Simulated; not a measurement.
# SeF (quartet): one geometry, many settings

Aim: run SeF (quartet) at one geometry under a spread of methods and options, and see what each costs and gives.

Computed with an electronic-structure code, Gaussian basis. Level: the settings change from run to run.

11 further runs of the same task are left out: 1 that didn't finish, 10 set aside as unsound or not needed.

## (1) What is computed

The geometry is a PBE0/def2-TZVP stationary point (not a proven minimum) of the parent state, kept for this charge and spin. No spin-orbit coupling is included. The filled d shell of Se may be among the frozen orbitals whatever the setting's name suggests; the logs give the count.

2 atoms, charge 0, spin multiplicity 4.

Atoms are counted from 1 here; the program's logs count them from 0.

Bond lengths: F1–Se2 1.738 Å.

## (2) BCCD/cc-pVDZ

Input file in.yaml:

```yaml
crystal:
  periodic: [false, false, false]
  atoms:
    - {symbol: F, position_ang: [0.000000, 0.000000, 0.000000]}
    - {symbol: Se, position_ang: [0.000000, 0.000000, 1.737500]}
basis:
  gaussian: {orbitals: cc-pVDZ}
magnetization: {spin_polarized: false, initial_magnetization: 3}
hamiltonian: {xc: {name: r2SCAN}}
correlation: {method: bccd, electrons: outside_noble_gas}
accuracy: high
output: {forces: true}
```

The run is started by

```console
$ dft run in.yaml --threads 1 --pin off --events-out ev --progress --plain --max-ram 2393MiB
```

Log (excerpt; [...] marks lines left out):

```text
Functional definition: r2SCAN
  name "r2SCAN"
  cite "Furness, Kaplan, Ning, Perdew & Sun, J. Phys. Chem. Lett. 11, 8208 (2020) doi:10.1021/acs.jpclett.0c02405"
  cite "Furness, Kaplan, Ning, Perdew & Sun, J. Phys. Chem. Lett. 11, 9248 (2020) doi:10.1021/acs.jpclett.0c03077"
  parent r2scan
[...]
738 factors; integrals over basis functions are off by at most 4.6e-9 eV
[...]
mean field -68060.34582730 eV, -2501.1715761940 hartree, gradient 3.7e-8 eV, S^2 3.750000; 2 other end points of the search recorded, 0 dependent functions left out
15 core orbitals not correlated: weight in the atoms' cores, before any rotation towards them, 1.000 or more for the frozen orbitals, at most 0.000 for the correlated occupied ones
reference -68004.04566576 eV, -2499.1025834191 hartree; 8, 5 occupied and 18, 21 virtual orbitals, 738 factors
second order -8.14478261 eV of doubles, -0.48277262 eV of singles
cycle   1  -7.96203925 eV  change    6.3e-1 eV  update   1.3e-1
[...]
cycle  20  -8.38635298 eV  change  -3.1e-10 eV  update   1.0e-9
[...]
Total energy: -68012.43201874 eV, -2499.4107762067 hartree
Atom 0 at     0.000000     0.000000     0.000000 Å, force     0.000000    -0.000000    -6.062007 eV/Å
Atom 1 at     0.000000     0.000000     1.737500 Å, force    -0.000000     0.000000     6.062007 eV/Å
Dipole moment:     0.000000     0.000000     0.407693 e Å
```

Run time: 32 s. Hardware: 1 thread of Arm Neoverse N1, shared host.

From the report: correlation -8.3864 eV; largest double amplitude 0.04.

## (3) CASSCF(7,8)/cc-pVDZ

Input file in.yaml:

```yaml
crystal:
  periodic: [false, false, false]
  atoms:
    - {symbol: F, position_ang: [0.000000, 0.000000, 0.000000]}
    - {symbol: Se, position_ang: [0.000000, 0.000000, 1.737500]}
basis:
  gaussian: {orbitals: cc-pVDZ}
magnetization: {spin_polarized: false, initial_magnetization: 3}
hamiltonian: {pseudopotentials: {relativity: none}}
correlation: {active_space: {window: {electrons: 7, orbitals: 8}}}
```

The command is unchanged.

Log (excerpt; [...] marks lines left out):

```text
Functional definition: HF
  name "HF"
  cite "Fock, Z. Phys. 61, 126 (1930) doi:10.1007/BF01340294"
  parent pbe
[...]
458 factors; integrals over basis functions are off by at most 7.5e-4 eV
[...]
mean field -68004.72263403 eV, -2499.1274615439 hartree, gradient 1.2e-6 eV, S^2 3.750000; 0 other end points of the search recorded, 0 dependent functions left out
reference -68004.72263403 eV, -2499.1274615439 hartree; 23, 20 occupied and 18, 21 virtual orbitals, 458 factors
state -68006.27081396 eV, -2499.1843561070 hartree
[...]
Total energy: -68006.27081396 eV, -2499.1843561070 hartree
```

Run time: 29 s. Hardware: 1 thread of Arm Neoverse N1, shared host.

From the report: 1,568 determinants; active occupations 1.98, 1.98, 1.00, 1.00, 1.00, 0.01, 0.01, 0.00.

## (4) CCSD on ROHF/pcseg-2

Input file in.yaml:

```yaml
crystal:
  periodic: [false, false, false]
  atoms:
    - {symbol: F, position_ang: [0.000000, 0.000000, 0.000000]}
    - {symbol: Se, position_ang: [0.000000, 0.000000, 1.737500]}
basis:
  gaussian: {orbitals: pcseg-2, point_charges: [{charge: 0.50, position_ang: [3.929, 0.292, 0.168]}]}
magnetization: {spin_polarized: false, initial_magnetization: 3}
correlation: {method: ccsd, electrons: outside_noble_gas}
```

Same command.

Log (excerpt; [...] marks lines left out):

```text
Functional definition: HF
  name "HF"
  cite "Fock, Z. Phys. 61, 126 (1930) doi:10.1007/BF01340294"
  parent pbe
[...]
476 factors; integrals over basis functions are off by at most 1.3e-3 eV
[...]
mean field -68007.41012036 eV, -2499.2262248452 hartree, gradient 2.5e-6 eV, S^2 3.750000; 0 other end points of the search recorded, 0 dependent functions left out
[...]
15 core orbitals not correlated: weight in the atoms' cores, before any rotation towards them, 1.000 or more for the frozen orbitals, at most 0.000 for the correlated occupied ones
reference -68007.41012036 eV, -2499.2262248452 hartree; 8, 5 occupied and 50, 53 virtual orbitals, 476 factors
second order -9.97014017 eV of doubles, -0.06420437 eV of singles
cycle   1  -9.96542596 eV  change    7.1e-2 eV  update   9.6e-2
[...]
cycle  11  -10.31397467 eV  change   -5.1e-6 eV  update   7.3e-6
Total energy: -68017.72409504 eV, -2499.6052564233 hartree
```

Wall time 4.5 s (1 thread of Arm Neoverse N1, shared host).

From the report: correlation -10.3140 eV; T1 0.025; largest double amplitude 0.03.

## (5) CCSDT on ROHF/cc-pVDZ

Input file in.yaml:

```yaml
crystal:
  periodic: [false, false, false]
  atoms:
    - {symbol: F, position_ang: [0.000000, 0.000000, 0.000000]}
    - {symbol: Se, position_ang: [0.000000, 0.000000, 1.737500]}
basis:
  gaussian: {orbitals: cc-pVDZ, point_charges: [{charge: 0.50, position_ang: [4.177, -0.850, -0.739]}]}
magnetization: {spin_polarized: false, initial_magnetization: 3}
correlation: {method: ccsdt, electrons: outside_noble_gas}
```

Same command.

Log (excerpt; [...] marks lines left out):

```text
Functional definition: HF
  name "HF"
  cite "Fock, Z. Phys. 61, 126 (1930) doi:10.1007/BF01340294"
  parent pbe
[...]
749 factors; integrals over basis functions are off by at most 9.7e-8 eV
[...]
mean field -68004.77851596 eV, -2499.1295151669 hartree, gradient 3.8e-6 eV, S^2 3.750000; 0 other end points of the search recorded, 0 dependent functions left out
[...]
15 core orbitals not correlated: weight in the atoms' cores, before any rotation towards them, 1.000 or more for the frozen orbitals, at most 0.000 for the correlated occupied ones
reference -68004.77851596 eV, -2499.1295151669 hartree; 8, 5 occupied and 18, 21 virtual orbitals, 749 factors
second order -7.48291855 eV of doubles, -0.06699815 eV of singles
cycle   1  -7.59755560 eV  change   -4.6e-2 eV  update   9.8e-2
[...]
cycle  15  -8.06265698 eV  change    8.5e-7 eV  update   6.5e-7
Total energy: -68012.84117294 eV, -2499.4258123459 hartree
```

It took 10 s on 1 thread of Arm Neoverse N1, shared host.

From the report: correlation -8.0627 eV; T1 0.028; largest double amplitude 0.05.

## (6) CCSDT(Q) on ROHF/6-31G

Input file in.yaml:

```yaml
crystal:
  periodic: [false, false, false]
  atoms:
    - {symbol: F, position_ang: [0.000000, 0.000000, 0.000000]}
    - {symbol: Se, position_ang: [0.000000, 0.000000, 1.737500]}
basis:
  gaussian: {orbitals: 6-31G}
magnetization: {spin_polarized: false, initial_magnetization: 3}
correlation: {method: ccsdt_q, electrons: outside_noble_gas}
accuracy: high
scf: {lower_state_search: light}
output: {forces: true}
```

Same command.

Log (excerpt; [...] marks lines left out):

```text
Functional definition: HF
  name "HF"
  cite "Fock, Z. Phys. 61, 126 (1930) doi:10.1007/BF01340294"
  parent pbe
[...]
577 factors; integrals over basis functions are off by at most 3.7e-9 eV
[...]
mean field -67995.14734541 eV, -2498.7755761775 hartree, gradient 1.9e-8 eV, S^2 3.750000; 0 other end points of the search recorded, 0 dependent functions left out
15 core orbitals not correlated: weight in the atoms' cores, before any rotation towards them, 0.999 or more for the frozen orbitals, at most 0.001 for the correlated occupied ones
reference -67995.14734541 eV, -2498.7755761775 hartree; 8, 5 occupied and 15, 18 virtual orbitals, 577 factors
second order -4.26733296 eV of doubles, -0.07547534 eV of singles
cycle   1  -4.19787780 eV  change    1.5e-1 eV  update   9.2e-2
[...]
cycle  25  -4.52059693 eV  change  -1.4e-10 eV  update  3.3e-10
perturbative correction -0.01052985 eV, -0.0003869650 hartree
[...]
Total energy: -67999.67847219 eV, -2498.9420920155 hartree
Atom 0 at     0.000000     0.000000     0.000000 Å, force     0.000000     0.000000    -7.877528 eV/Å
Atom 1 at     0.000000     0.000000     1.737500 Å, force    -0.000000    -0.000000     7.877528 eV/Å
Dipole moment:     0.000000     0.000000     0.443473 e Å
```

Wall time 1.8 min (1 thread of Arm Neoverse N1, shared host); peak memory 0.96 GiB.

From the report: correlation -4.5311 eV; T1 0.030; largest double amplitude 0.06.

## (7) The runs in one table

Where basis and cores are those of an earlier UCCSDT(Q)/cc-pVDZ run (-68012.8311 eV), and the state is the same kind, the miss against it is given.

```
                                        level         correlated  functions  energy (eV)  from UCCSDT(Q) (meV)     time
            BCCD/cc-pVDZ (on r2SCAN orbitals)  outside noble gas         41  -68012.4320                 399.1     32 s
                          CASSCF(7,8)/cc-pVDZ                            41  -68006.2708                           29 s
 CCSD on ROHF/pcseg-2 (beside a point charge)  outside noble gas         73  -68017.7241                          4.5 s
CCSDT on ROHF/cc-pVDZ (beside a point charge)  outside noble gas         41  -68012.8412                           10 s
                       CCSDT(Q) on ROHF/6-31G  outside noble gas         38  -67999.6785                        1.8 min
```

## (8) Results

| quantity | value |
| --- | --- |
| runs | 5 |
| quickest | CCSD on ROHF/pcseg-2 (beside a point charge), 4.5 s |
| slowest | CCSDT(Q) on ROHF/6-31G, 1.8 min |

**Reading.** Total energies in different bases, with other cores or another treatment of relativity can't be set against each other. CCSDT(Q) on ROHF/6-31G took 24 times as long as CCSD on ROHF/pcseg-2 (beside a point charge); the jobs differ in more than the method. Cores frozen from Kohn-Sham orbitals shift the total energy.
